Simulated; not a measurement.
# CsB7: from a guess to a relaxed structure, part 2 of 2

Aim: relax a trial structure of CsB7 and see where it ends.

DFT PBE, scalar-relativistic, plane waves, PAW. The steps go on from the part before.

**4. Final relaxation**

The end of the coarse run is made exact in the group found at a tolerance of 0.06 Å and reduced to its primitive cell.

The input, input.yaml:

```yaml
crystal:
  lattice:
    - [0.0, 3.5408051746, 3.5408051746]
    - [3.5408051746, 0.0, 3.5408051746]
    - [3.5408051746, 3.5408051746, 0.0]
  atoms:
    - { symbol: Cs, position: [0.5, 0.5, 0.5] }
    - { symbol: B, position: [0.0, 0.0, 0.0] }
    - { symbol: B, position: [0.0, 0.5, 0.0] }
    - { symbol: B, position: [0.5, 0.0, 0.0] }
    - { symbol: B, position: [0.0, 0.5, 0.5] }
    - { symbol: B, position: [0.5, 0.0, 0.5] }
    - { symbol: B, position: [0.0, 0.0, 0.5] }
    - { symbol: B, position: [0.5, 0.5, 0.0] }
basis:
  ecutwfc: 420
kpoints:
  mp_grid: { grid: [10, 10, 10] }
hamiltonian:
  xc: pbe
scf:
  occupations: { method: gaussian, width: 0.1 }
output:
  forces: true
  stress: true
  eigenvalues: true
relax:
  adjacent_minimum: "off"
  f_tol: 0.01
  max_steps: 80
  cell: { stress_tol: 0.05 }
```

On the command line:

```bash
> dft run input.yaml --threads 1 --pin off --max-ram 2048MiB --backend cpu --events-out ev --progress --plain --runs-dir out
```

Standard output:

```text
Warning: RAYON_NUM_THREADS=1 ignored (pool sized by the plan → 1); use --threads N
Engine: dft, aarch64-unknown-linux-gnu
Pseudopotentials: kind: paw
Pseudopotential: Cs, paw, valence charge 9, recommended cutoff 420 eV (normal), Cs.paw
Pseudopotential: B, paw, valence charge 3, recommended cutoff 420 eV (normal), B.paw
Functional definition: PBE
  parameter kappa = 0.804
  parameter beta = 0.06672455060314922
  exchange = pbe_x(kappa = kappa, mu = beta*pi^2/3)
  correlation = pbe_c(beta = beta)
Crystal: 8 atoms, lattice volume = 88.784 Å³
Basis set: ecut = 420 eV, 1807 PW (Γ), exchange–correlation on 72×72×72 points (8 copies of the dense FFT grid, shifted against one another)
Bands: 23, of which v1, the nominal top of the filled ones, is band 15 counted from 1 (14 counted from 0)
Symmetry: 48 space group operations
Space group: Fm-3m (ITA 225), of the structure as read, at distance tolerance 4.5e-5 Å
k-points: 47 of 1000
Non-local potential: Cs, projectors of the file, l = 0: 3, l = 1: 2, l = 2: 2, l = 3: 2
Non-local potential: B, projectors of the file, l = 0: 2, l = 1: 2, l = 2: 1
PAW form: soft (Blöchl's): semilocal exchange-correlation on the pseudo side does not see the compensation charge
PAW one-centre angular grid: Cs, 194 points (default); XC on 64 Gauss nodes
PAW one-centre angular grid: B, 110 points (default); XC on 64 Gauss nodes
Initial density: superposition of atomic densities (neutral atoms: chi_scale 0, normalization atom), corrected by the library's trained network
Initial wavefunctions: pseudopotential atomic-orbital guess
Functional: x = pbe(κ = 0.804, μ = 0.2195149727645171), c = pbe(β = 0.06672455060314922)
SCF iter   1: F=—  HF=-6737.116246 eV  |F-HF|=—  |Δ(HF+E_count)|=         —  Δρ=1.23e-2  dr2=1.16e-1  ethr=1.77e-3  ⟨swp⟩=4.4  Hψ=4951  notcnv=0
preconditioner: auto → Kerker (q_TF=auto, 2.277 Å⁻¹)  [metal: Δε(μ)=0.047 eV  Ē_g=7.757 eV  σ=0.100 eV  W_gap=0.25  n_scr=14 (ndim 8)  ℏωp=20.9 eV  f_vac=0.000  D(μ)=3.32/eV (n_scr^D=26)]
SCF iter   2: F=—  HF=-6737.106510 eV  |F-HF|=—  |Δ(HF+E_count)|=   9.74e-3  Δρ=7.18e-3  dr2=4.23e-2  ethr=3.87e-4  ⟨swp⟩=1.1  Hψ=1463  notcnv=0  defer=3
SCF iter   3: F=—  HF=-6737.099334 eV  |F-HF|=—  |Δ(HF+E_count)|=   7.18e-3  Δρ=6.35e-4  dr2=5.94e-4  ethr=1.41e-4  ⟨swp⟩=2.4  Hψ=1736  notcnv=0  defer=3
SCF iter   4: F=—  HF=-6737.099220 eV  |F-HF|=—  |Δ(HF+E_count)|=   1.15e-4  Δρ=2.71e-4  dr2=5.66e-5  ethr=1.98e-6  ⟨swp⟩=2.4  Hψ=1465  notcnv=0  defer=3
SCF iter   5: F=—  HF=-6737.099236 eV  |F-HF|=—  |Δ(HF+E_count)|=   1.64e-5  Δρ=5.00e-5  dr2=2.68e-6  ethr=1.89e-7  ⟨swp⟩=2.3  Hψ=1518  notcnv=0  defer=3
SCF iter   6: F=-6737.099236 eV  HF=-6737.099236 eV  |F-HF|=5.66e-9  |Δ(HF+E_count)|=   2.89e-7  Δρ=9.05e-6  dr2=6.21e-8  ethr=3.33e-10  ⟨swp⟩=7.1  Hψ=5158  notcnv=0
SCF 1 converged in 6 iterations: F = -6737.099236 eV  dr2 = 6.21e-8
relax step   1: F+E_penalty+E_count = -6737.09923635 eV  Δ(F+E_penalty+E_count) = +0.000e0 eV  max|allowed force component| = 3.591e-29 eV/Å  Δτ_max = 0.0000 Å  P = -1.139 GPa  Ω = 88.784 Å³  (6 SCF iters, dr2 threshold 1.00e-7 eV, accepted)
Crystal: 8 atoms, lattice volume = 87.541 Å³
Basis set: ecut = 420 eV, 1687 PW (Γ), exchange–correlation on 72×72×72 points (8 copies of the dense FFT grid, shifted against one another)
Initial density: handed on by an earlier stage of this run
Initial wavefunctions: those handed on with the density
iter 1 solved again at ethr=7.44e-6 eV; its pass at ethr=3.10e-3 eV (dr2=2.23e-3 eV) is discarded
SCF iter   1: F=—  HF=-6737.106544 eV  |F-HF|=—  |Δ(HF+E_count)|=         —  Δρ=1.14e-3  dr2=2.14e-3  ethr=7.44e-6  ⟨swp⟩=2.3  Hψ=6128  notcnv=0
preconditioner: auto → Kerker (q_TF=auto, 2.282 Å⁻¹)  [metal: Δε(μ)=0.015 eV  Ē_g=7.843 eV  σ=0.100 eV  W_gap=0.08  n_scr=14 (ndim 8)  ℏωp=21.0 eV  f_vac=0.000  D(μ)=3.47/eV (n_scr^D=26)]
SCF iter   2: F=—  HF=-6737.105995 eV  |F-HF|=—  |Δ(HF+E_count)|=   5.49e-4  Δρ=5.45e-4  dr2=5.06e-4  ethr=7.12e-6  ⟨swp⟩=1.6  Hψ=1372  notcnv=0
SCF iter   3: F=—  HF=-6737.105815 eV  |F-HF|=—  |Δ(HF+E_count)|=   1.80e-4  Δρ=7.65e-5  dr2=4.79e-6  ethr=1.69e-6  ⟨swp⟩=2.4  Hψ=1735  notcnv=0
SCF iter   4: F=-6737.105812 eV  HF=-6737.105812 eV  |F-HF|=6.60e-8  |Δ(HF+E_count)|=   2.72e-6  Δρ=1.60e-5  dr2=1.75e-7  ethr=2.67e-9  ⟨swp⟩=6.1  Hψ=5160  notcnv=0
SCF 2 converged in 4 iterations: F = -6737.105812 eV  dr2 = 1.75e-7
relax step   2: F+E_penalty+E_count = -6737.10581224 eV  Δ(F+E_penalty+E_count) = -6.576e-3 eV  max|allowed force component| = 2.071e-30 eV/Å  Δτ_max = 0.0000 Å  P = -0.327 GPa  Ω = 87.541 Å³  energy of the carried Pulay correction = +8.457e-4 eV  (4 SCF iters, dr2 threshold 8.00e-7 eV, accepted)
Crystal: 8 atoms, lattice volume = 87.049 Å³
iter 1 solved again at ethr=1.20e-6 eV; its pass at ethr=3.10e-3 eV (dr2=3.60e-4 eV) is discarded
SCF iter   1: F=—  HF=-6737.106749 eV  |F-HF|=—  |Δ(HF+E_count)|=         —  Δρ=4.59e-4  dr2=3.49e-4  ethr=1.20e-6  ⟨swp⟩=2.3  Hψ=5871  notcnv=0
preconditioner: auto → Kerker (q_TF=auto, 2.284 Å⁻¹)  [metal: Δε(μ)=0.018 eV  Ē_g=7.875 eV  σ=0.100 eV  W_gap=0.10  n_scr=14 (ndim 8)  ℏωp=21.1 eV  f_vac=0.000  D(μ)=3.47/eV (n_scr^D=26)]
SCF iter   2: F=—  HF=-6737.106660 eV  |F-HF|=—  |Δ(HF+E_count)|=   8.95e-5  Δρ=2.21e-4  dr2=8.38e-5  ethr=1.16e-6  ⟨swp⟩=1.6  Hψ=1380  notcnv=0
SCF iter   3: F=—  HF=-6737.106636 eV  |F-HF|=—  |Δ(HF+E_count)|=   2.41e-5  Δρ=3.16e-5  dr2=7.73e-7  ethr=2.79e-7  ⟨swp⟩=2.4  Hψ=1729  notcnv=0
SCF iter   4: F=-6737.106635 eV  HF=-6737.106635 eV  |F-HF|=1.02e-8  |Δ(HF+E_count)|=   4.05e-7  Δρ=6.30e-6  dr2=2.74e-8  ethr=8.93e-10  ⟨swp⟩=5.3  Hψ=4819  notcnv=0
SCF 3 converged in 4 iterations: F = -6737.106635 eV  dr2 = 2.74e-8
relax step   3: F+E_penalty+E_count = -6737.10663523 eV  Δ(F+E_penalty+E_count) = -8.230e-4 eV  max|allowed force component| = 3.780e-30 eV/Å  Δτ_max = 0.0000 Å  P = +0.013 GPa  Ω = 87.049 Å³  energy of the carried Pulay correction = +1.183e-3 eV  (4 SCF iters, dr2 threshold 2.68e-7 eV, accepted)
Initial wavefunctions: pseudopotential atomic-orbital guess (no wavefunctions were taken with the density)
iter 1 solved again at ethr=3.31e-7 eV; its pass at ethr=3.10e-3 eV (dr2=9.94e-5 eV) is discarded
SCF iter   1: F=—  HF=-6737.105522 eV  |F-HF|=—  |Δ(HF+E_count)|=         —  Δρ=2.60e-5  dr2=8.09e-8  ethr=3.31e-7  ⟨swp⟩=3.0  Hψ=7623  notcnv=0
eigensolver tolerance schedule: the retry pair's looser diagonalisation over-reported the residual by 1228.15 of it (diagonalisation noise at 0.15 of the residual, at the tolerance the schedule requests for it); recorded, not acted on — ethr = c·dr2/N_el stays at c = 1.0e-1
preconditioner: auto → Kerker (q_TF=auto, 2.284 Å⁻¹)  [metal: Δε(μ)=0.018 eV  Ē_g=7.877 eV  σ=0.100 eV  W_gap=0.10  n_scr=14 (ndim 8)  ℏωp=21.1 eV  f_vac=0.000  D(μ)=3.47/eV (n_scr^D=26)]
SCF iter   2: F=—  HF=-6737.105530 eV  |F-HF|=—  |Δ(HF+E_count)|=   7.57e-6  Δρ=1.40e-5  dr2=2.16e-8  ethr=2.70e-10  ⟨swp⟩=2.1  Hψ=1792  notcnv=0
SCF iter   3: F=—  HF=-6737.105530 eV  |F-HF|=—  |Δ(HF+E_count)|=   1.71e-7  Δρ=1.03e-6  dr2=4.08e-10  ethr=7.20e-11  ⟨swp⟩=2.0  Hψ=1744  notcnv=0
SCF iter   4: F=-6737.105530 eV  HF=-6737.105530 eV  |F-HF|=4.55e-12  |Δ(HF+E_count)|=  5.35e-10  Δρ=2.08e-7  dr2=2.87e-11  ethr=1.00e-12  ⟨swp⟩=4.9  Hψ=3955  notcnv=0
SCF 4 converged in 4 iterations: F = -6737.105530 eV  dr2 = 2.87e-11
relax step   4: F+E_penalty+E_count = -6737.10552983 eV  Δ(F+E_penalty+E_count) = +1.105e-3 eV  max|allowed force component| = 5.947e-30 eV/Å  Δτ_max = 0.0000 Å  P = +0.001 GPa  Ω = 87.049 Å³  stress off target by 1.39e-3 GPa  SCF on the basis re-selected at this cell (its energy is not comparable with the rows above)  (4 SCF iters)
basis re-selected at this cell: Δ(F+E_penalty+E_count) = +1.105e-3 eV, ΔP = -0.011 GPa vs the last step (what re-selecting the basis moved, of the pressure what is left beyond the Pulay correction that the steps carried, after the strain that the cell walked since its last selection, with what the two solves' SCF thresholds leave and, on support functions, any second-order correction that the steps lacked; it is no measure of the basis error at this ecutwfc). This SCF's stress stands 1.39e-3 GPa from its target on what of the cell is left free (relax.cell.stress_tol is 5.00e-2 GPa) and its largest allowed force component is 5.95e-30 eV/Å (relax.f_tol is 1.00e-2 eV/Å): within both
SCF converged after 4 iterations
Free energy (F): -6737.105530 eV
Harris-Foulkes:  -6737.105530 eV  (|F-HF|=4.55e-12)
Internal energy: -6737.088177 eV  (E = F + TS)
E sigma→0 (E₀):  -6737.096854 eV
Entropy (-TS):   -0.017352 eV (-2.169 meV/atom)
Fermi energy:    9.786594 eV
--- Per-component energies (eV) ---
  E_band       = 86.077947
  E_kinetic    = 421.720111
  E_local      = -162.328068  (includes V_loc(G=0)·N_el)
  E_nonlocal   = 132.119005
  E_hartree    = 53.942028
  E_xc         = -384.804238
  E_vxc        = -375.684545  (∫ρ·V_xc dr)
  E_paw        = -5615.311695  (= ΣΔE_a)
  E_vpaw       = -37.632593  (= ΣTr[D̂ρ^β])
  E_aug_tail   = -0.000010  (compensation charges beyond the density's cutoff)
  E_ewald      = -1182.425310
  E_smearing   = -0.017352  (= −TS)
  E_closure    = -0.000000  (closes the sum)
  Σ components = -6737.105530   (vs F -6737.105530, Δ=0.00e0)
--- Forces (eV/Å), atoms counted from 1 ---
  atom   1  Cs     0.00000000    -0.00000000     0.00000000
  atom   2  B     -0.00000000     0.00000000     0.00000000
  atom   3  B      0.00000000     0.00000000     0.00000000
  atom   4  B      0.00000000    -0.00000000     0.00000000
  atom   5  B      0.00000000    -0.00000000    -0.00000000
  atom   6  B      0.00000000     0.00000000     0.00000000
  atom   7  B      0.00000000    -0.00000000     0.00000000
  atom   8  B     -0.00000000    -0.00000000     0.00000000
  max |Σ_I F_I| component: 9.18e-30 eV/Å
--- Stress (GPa, compression-positive) ---
        0.001385       0.000000       0.000000
        0.000000       0.001385       0.000000
        0.000000       0.000000       0.001385
  P = ⅓ Tr σ = 0.0014 GPa (0.014 kbar)
--- Band table (eV; the first three rows and the last of 47) ---
  k-point 0: bands = ["-12.7837", "-1.2494", "-1.2494", "-1.2494", "-1.2074", "3.8775", "3.8775", "3.8775", "4.1775", "5.1916", "5.1916", "5.1916", "6.9155", "6.9536", "6.9536", "11.5875", "11.5875", "11.5875", "12.4593", "12.4593", "12.4593", "16.1868", "16.1868"]
  k-point 1: bands = ["-12.7759", "-1.8932", "-1.2638", "-1.2638", "-0.5192", "3.2318", "3.9105", "3.9105", "4.6550", "5.0223", "5.0223", "5.3158", "7.3652", "7.3652", "7.3948", "11.1021", "11.4673", "11.4673", "12.2250", "12.2250", "12.5171", "15.8763", "16.0648"]
  k-point 2: bands = ["-12.7556", "-2.4566", "-1.3000", "-1.3000", "0.1110", "2.7711", "3.8436", "3.8436", "4.3305", "5.0029", "5.0029", "6.4309", "8.2495", "8.2495", "8.4142", "9.9678", "10.7476", "10.7476", "12.1565", "12.1565", "12.6844", "15.0252", "15.5879"]
  k-point 46: bands = ["-12.6749", "-2.6948", "-2.3546", "-2.0624", "1.3224", "2.5832", "3.1935", "3.5466", "5.8240", "6.3411", "7.4561", "7.5392", "9.1055", "9.1821", "9.6758", "9.9220", "10.5456", "10.5814", "11.8109", "12.0398", "12.6052", "12.7205", "12.9221"]
--- Relaxed structure (3 steps of the walk, 3 accepted, 1 SCFs on fresh bases) ---
  F+E_penalty+E_count = -6737.10552983 eV   max|allowed force component| = 5.947e-30 eV/Å   (the final SCF, on the basis selected at the relaxed cell)
  cell:  # Å, volume = 87.0492 Å³
    - [1.0572896968258348e-33, 3.5175874827706335, 3.5175874827706335]
    - [3.5175874827706335, 9.044285358389674e-34, 3.5175874827706335]
    - [3.5175874827706335, 3.5175874827706335, 2.038148813158236e-34]
  atoms:
    - { symbol: Cs, position: [0.5, 0.5, 0.5] }
    - { symbol: B, position: [-3.4830985201150317e-34, 3.2734610329344355e-34, 1.5312035381226069e-34] }
    - { symbol: B, position: [0.0, 0.5, 0.0] }
    - { symbol: B, position: [0.5, 0.0, 0.0] }
    - { symbol: B, position: [0.0, 0.5, 0.5] }
    - { symbol: B, position: [0.5, 0.0, 0.5] }
    - { symbol: B, position: [2.2134352003936042e-35, 2.2134352003936042e-35, 0.5] }
    - { symbol: B, position: [0.5, 0.5, 0.0] }
```

Run time: 24 s. Hardware: 1 thread of Arm Neoverse V1, shared host; peak memory 0.4 GiB.

Relaxation path:

| step | energy from step 1 (eV/cell) | largest force component (eV/Å) | pressure (GPa) | volume (Å³) |
| --- | --- | --- | --- | --- |
| 1 | 0.0000 | 0.0000 | -1.14 | 88.78 |
| 2 | -0.0066 | 0.0000 | -0.33 | 87.54 |
| 3 | -0.0074 | 0.0000 | 0.01 | 87.05 |
| 4 | -0.0063 | 0.0000 | 0.00 | 87.05 |

Step 1 is the start. Step 4 repeats the geometry before it on a plane-wave basis chosen anew for that cell, so its energy need not be comparable with the rows above.

Lengths and angles in the start's conventional setting:

|  | before | after | change |
| --- | --- | --- | --- |
| a (Å) | 7.082 | 7.035 | -0.7 % |
| b (Å) | 7.082 | 7.035 | -0.7 % |
| c (Å) | 7.082 | 7.035 | -0.7 % |
| volume (Å³/atom) | 11.10 | 10.88 | -2.0 % |
| shortest distance (Å) | 2.504 | 2.487 | -0.7 % |
| space group (0.01 Å) | Fm-3m | Fm-3m | same |

The run keeps the 48 symmetry operations of the start, so it could not have lowered the symmetry.

**5. The same system, input altered**

Changes to input.yaml since step 4:

```diff
@@ -2,5 +2,5 @@
   lattice:
-    - [0.0, 3.5408051746, 3.5408051746]
-    - [3.5408051746, 0.0, 3.5408051746]
-    - [3.5408051746, 3.5408051746, 0.0]
+    - [0.0, 3.5175874828, 3.5175874828]
+    - [3.5175874828, 0.0, 3.5175874828]
+    - [3.5175874828, 3.5175874828, 0.0]
   atoms:
@@ -22,10 +22,6 @@
   occupations: { method: gaussian, width: 0.1 }
+  convergence: { dr2_threshold: 0.0001 }
 output:
   forces: true
+  eigenvalues: true
   stress: true
-  eigenvalues: true
-relax:
-  adjacent_minimum: "off"
-  f_tol: 0.01
-  max_steps: 80
-  cell: { stress_tol: 0.05 }
```

On the command line:

```bash
> dft run input.yaml --threads 1 --pin off --max-ram 2048MiB --backend cpu --events-out ev --progress --plain --runs-dir out
```

Standard output (excerpt; [...] marks lines left out):

```text
Warning: scf.convergence.dr2_threshold = 1e-4 eV is looser than this run's default, which is 1e-7 eV or tighter. The error in the forces grows as the threshold's square root, so leave the key out unless less accurate forces are enough
Warning: output.stress: scf.convergence.dr2_threshold = 1e-4 eV is looser than the 8e-10 eV advised for a printed stress (1e-10 eV for each atom of the cell: 8). What an SCF threshold leaves in a stress goes as its square root, and in the free energy as the threshold itself, and one [...]
Warning: RAYON_NUM_THREADS=1 ignored (pool sized by the plan → 1); use --threads N
[...]
Pseudopotentials: kind: paw
Pseudopotential: Cs, paw, valence charge 9, recommended cutoff 420 eV (normal), Cs.paw
Pseudopotential: B, paw, valence charge 3, recommended cutoff 420 eV (normal), B.paw
Functional definition: PBE
[...]
Crystal: 8 atoms, lattice volume = 87.049 Å³
Basis set: ecut = 420 eV, 1687 PW (Γ), exchange–correlation on 72×72×72 points (8 copies of the dense FFT grid, shifted against one another)
Bands: 23, of which v1, the nominal top of the filled ones, is band 15 counted from 1 (14 counted from 0)
[...]
k-points: 47 of 1000
[...]
SCF iter   1: F=—  HF=-6737.124552 eV  |F-HF|=—  |Δ(HF+E_count)|=         —  Δρ=1.27e-2  dr2=1.24e-1  ethr=1.77e-3  ⟨swp⟩=4.4  Hψ=4960  notcnv=0
[...]
SCF iter   6: F=-6737.105530 eV  HF=-6737.105530 eV  |F-HF|=6.10e-9  |Δ(HF+E_count)|=   2.74e-7  Δρ=8.98e-6  dr2=5.71e-8  ethr=9.50e-9  ⟨swp⟩=6.0  Hψ=4015  notcnv=0
[...]
SCF converged after 6 iterations
Free energy (F): -6737.105530 eV
[...]
E sigma→0 (E₀):  -6737.096853 eV
Entropy (-TS):   -0.017353 eV (-2.169 meV/atom)
Fermi energy:    9.786592 eV
[...]
--- Forces (eV/Å), atoms counted from 1 ---
  atom   1  Cs     0.00000000    -0.00000000     0.00000000
  atom   2  B     -0.00000000    -0.00000000    -0.00000000
  atom   3  B      0.00000000     0.00000000     0.00000000
  atom   4  B     -0.00000000    -0.00000000     0.00000000
  atom   5  B     -0.00000000    -0.00000000     0.00000000
  atom   6  B      0.00000000    -0.00000000     0.00000000
  atom   7  B      0.00000000     0.00000000    -0.00000000
  atom   8  B      0.00000000    -0.00000000    -0.00000000
[...]
--- Stress (GPa, compression-positive) ---
        0.000992       0.000000       0.000000
        0.000000       0.000992       0.000000
        0.000000       0.000000       0.000992
  P = ⅓ Tr σ = 0.0010 GPa (0.010 kbar)
--- Band table (eV; the first three rows and the last of 47) ---
[... band rows left out ...]
[...]
```

Run time: 6.1 s. Hardware: 1 thread of Arm Neoverse V1, shared host; peak memory 0.38 GiB.

**6. Can this result be trusted?**

The run converged and reported no error, with warnings (force scf threshold loose, stress scf threshold loose). Its log warns: «scf.convergence.dr2_threshold = 1e-4 eV is looser than this run's default, which is 1e-7 eV or tighter. The error in the forces grows as the threshold's square root ...»

The threshold asked is loose, but the program put off the close and ended at dr2 = 5.7e-8, so little accuracy was lost here.

To undo it: delete scf.convergence.dr2_threshold (the default then holds).

```
    run     ending  energy change  pressure (GPa)  gap (eV)  force (eV/Å)  cycles   time
 step 4  converged              0             0.0      0.00          0.00       -   24 s
altered  converged   0.0 meV/atom             0.0      0.00          0.00       6  6.1 s
```

The changed convergence setting doesn't alter the result here (within 0.5 meV/atom).

**7. Summary of results**

What follows sums up all 2 parts. Changes of volume or cell count from the first structure of part 1.

| quantity | value |
| --- | --- |
| symmetry at the end (tolerance 0.05 Å) | space group Fm-3m (No. 225) |
| conventional cell | a = 7.035 Å, b = 7.035 Å, c = 7.035 Å, α = 90.00°, β = 90.00°, γ = 90.00° |
| volume | 10.88 Å³/atom |
| energy over the elements | +3.13 eV/atom |
| gap on the mesh | none (metal) |

In words: The space group Fm-3m (No. 225) is kept, and the volume per atom shrinks by 14.4 % from the first guess. The formation energy is positive, so the separate elements lie lower. No finished test with a distortion of lower symmetry is shown, so the end may be a saddle point.
